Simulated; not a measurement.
**Ionisation of Si: one atom, several choices of relativity**

How much does the choice of relativity matter for taking an electron from Si? Both Si ([Ne] 3s2 3p2) and Si⁺ ([Ne] 3s2 3p1) are run for each choice.

Method: Kohn-Sham, PBE, spin-unpolarised, spherical densities. Code: a radial shooting solver on a logarithmic mesh, Libxc functionals.

**1. What is computed**

```
element       : silicon (Z = 14)
charge        : 0
electrons     : 14
configuration : [Ne] 3s2 3p2
ion           : Si⁺, [Ne] 3s2 3p1
choices       : non-relativistic; scalar-relativistic; Dirac, 2j+1 shares; Dirac, low j first; scalar-relativistic, finite nucleus; Dirac, 2j+1 shares, finite nucleus; Dirac, c × 100; Dirac, c × 1.25; Dirac, c × 0.75
```

**2. non-relativistic: Si**

The run's settings:

```text
Z 14
configuration [Ne] 3s2 3p2 4s0 3d0
relativity non-relativistic
functional pbe,pbe
spin unpolarised
nucleus point
```

**3. non-relativistic: Si⁺**

The run's settings:

```text
Z 14
configuration [Ne] 3s2 3p1
relativity non-relativistic
functional pbe,pbe
spin unpolarised
nucleus point
```

**4. scalar-relativistic: Si**

The run's settings:

```text
Z 14
configuration [Ne] 3s2 3p2 4s0 3d0
relativity scalar-relativistic
functional pbe,pbe
spin unpolarised
nucleus point
c 137.035999084
```

**5. scalar-relativistic: Si⁺**

The run's settings:

```text
Z 14
configuration [Ne] 3s2 3p1
relativity scalar-relativistic
functional pbe,pbe
spin unpolarised
nucleus point
c 137.035999084
```

**6. Dirac, 2j+1 shares: Si**

The run's settings:

```text
Z 14
configuration [Ne] 3s2 3p2 4s0 3d0
relativity Dirac
functional pbe,pbe
spin unpolarised
j_filling average
nucleus point
c 137.035999084
```

**7. Dirac, 2j+1 shares: Si⁺**

Settings, as their differences from step 6:

```diff
@@ -1,3 +1,3 @@
 Z 14
-configuration [Ne] 3s2 3p2 4s0 3d0
+configuration [Ne] 3s2 3p1
 relativity Dirac
```

**8. Dirac, low j first: Si**

The run's settings:

```text
Z 14
configuration [Ne] 3s2 3p2 4s0 3d0
relativity Dirac
functional pbe,pbe
spin unpolarised
j_filling energy
nucleus point
c 137.035999084
```

**9. Dirac, low j first: Si⁺**

Settings, as their differences from step 8:

```diff
@@ -1,3 +1,3 @@
 Z 14
-configuration [Ne] 3s2 3p2 4s0 3d0
+configuration [Ne] 3s2 3p1
 relativity Dirac
```

**10. scalar-relativistic, finite nucleus: Si**

The run's settings:

```text
Z 14
configuration [Ne] 3s2 3p2 4s0 3d0
relativity scalar-relativistic
functional pbe,pbe
spin unpolarised
nucleus finite rms 3.1224 fm
c 137.035999084
```

**11. scalar-relativistic, finite nucleus: Si⁺**

The run's settings:

```text
Z 14
configuration [Ne] 3s2 3p1
relativity scalar-relativistic
functional pbe,pbe
spin unpolarised
nucleus finite rms 3.1224 fm
c 137.035999084
```

**12. Dirac, 2j+1 shares, finite nucleus: Si**

The run's settings:

```text
Z 14
configuration [Ne] 3s2 3p2 4s0 3d0
relativity Dirac
functional pbe,pbe
spin unpolarised
j_filling average
nucleus finite rms 3.1224 fm
c 137.035999084
```

**13. Dirac, 2j+1 shares, finite nucleus: Si⁺**

Settings, as their differences from step 12:

```diff
@@ -1,3 +1,3 @@
 Z 14
-configuration [Ne] 3s2 3p2 4s0 3d0
+configuration [Ne] 3s2 3p1
 relativity Dirac
```

**14. Dirac, c × 100: Si**

The run's settings:

```text
Z 14
configuration [Ne] 3s2 3p2 4s0 3d0
relativity Dirac
functional pbe,pbe
spin unpolarised
j_filling average
nucleus point
c 13703.59991
```

**15. Dirac, c × 100: Si⁺**

Settings, as their differences from step 14:

```diff
@@ -1,3 +1,3 @@
 Z 14
-configuration [Ne] 3s2 3p2 4s0 3d0
+configuration [Ne] 3s2 3p1
 relativity Dirac
```

**16. Dirac, c × 1.25: Si**

The run's settings:

```text
Z 14
configuration [Ne] 3s2 3p2 4s0 3d0
relativity Dirac
functional pbe,pbe
spin unpolarised
j_filling average
nucleus point
c 171.295
```

**17. Dirac, c × 1.25: Si⁺**

The run's settings:

```text
Z 14
configuration [Ne] 3s2 3p1
relativity Dirac
functional pbe,pbe
spin unpolarised
j_filling average
nucleus point
c 171.295
```

**18. Dirac, c × 0.75: Si**

The run's settings:

```text
Z 14
configuration [Ne] 3s2 3p2 4s0 3d0
relativity Dirac
functional pbe,pbe
spin unpolarised
j_filling average
nucleus point
c 102.777
```

**19. Dirac, c × 0.75: Si⁺**

The run's settings:

```text
Z 14
configuration [Ne] 3s2 3p1
relativity Dirac
functional pbe,pbe
spin unpolarised
j_filling average
nucleus point
c 102.777
```

What does the calculation give? Wanted: for each run, relativity; E(Si); Δ-SCF; −ε(HOMO); <r> HOMO; error.

As calculated:

```csv
relativity,E(Si) (hartree),Δ-SCF (eV),−ε(HOMO) (eV),<r> HOMO (bohr),error (eV)
non-relativistic,-289.20275,7.751,4.090,2.794,-0.40
scalar-relativistic,-289.83684,7.740,4.081,2.795,-0.41
"Dirac, 2j+1 shares",-289.83722,7.740,4.071,2.798,-0.41
"Dirac, low j first",-289.83876,7.755,4.090,2.791,-0.40
"scalar-relativistic, finite nucleus",-289.83665,7.740,4.081,2.795,-0.41
"Dirac, 2j+1 shares, finite nucleus",-289.83702,7.740,4.071,2.798,-0.41
"Dirac, c × 100",-289.20282,7.751,4.090,2.794,-0.40
"Dirac, c × 1.25",-289.60805,7.744,4.078,2.797,-0.41
"Dirac, c × 0.75",-290.33526,7.732,4.055,2.802,-0.42
```

In words: The NIST Atomic Spectra Database lists 8.152 eV (measured). Nearest is Dirac, low j first (-0.40 eV off), farthest scalar-relativistic (-0.41 eV). Runs with a scaled speed of light are not ranked. The ionisation energies span 0.02 eV, the total energies of Si 30.8 eV (scaled speeds of light included): most of the change in the total cancels in the difference. From the non-relativistic level to Dirac, 2j+1 shares, finite nucleus the 1s level goes from -1781.2 to -1785.8 eV and the ionisation energy moves by -0.01 eV. Levels marked c × scale the speed of light and are no model of nature. Spin polarisation and multiplet splitting of open shells are left out at every level.

**Sources of the measured values.**

From NIST Atomic Spectra Database: ionisation energy of Si 8.15168 eV.

Time and hardware: 18 timed runs behind this took 0.05 to 0.08 s of wall time each (median 0.06 s), on one thread (processor not recorded).
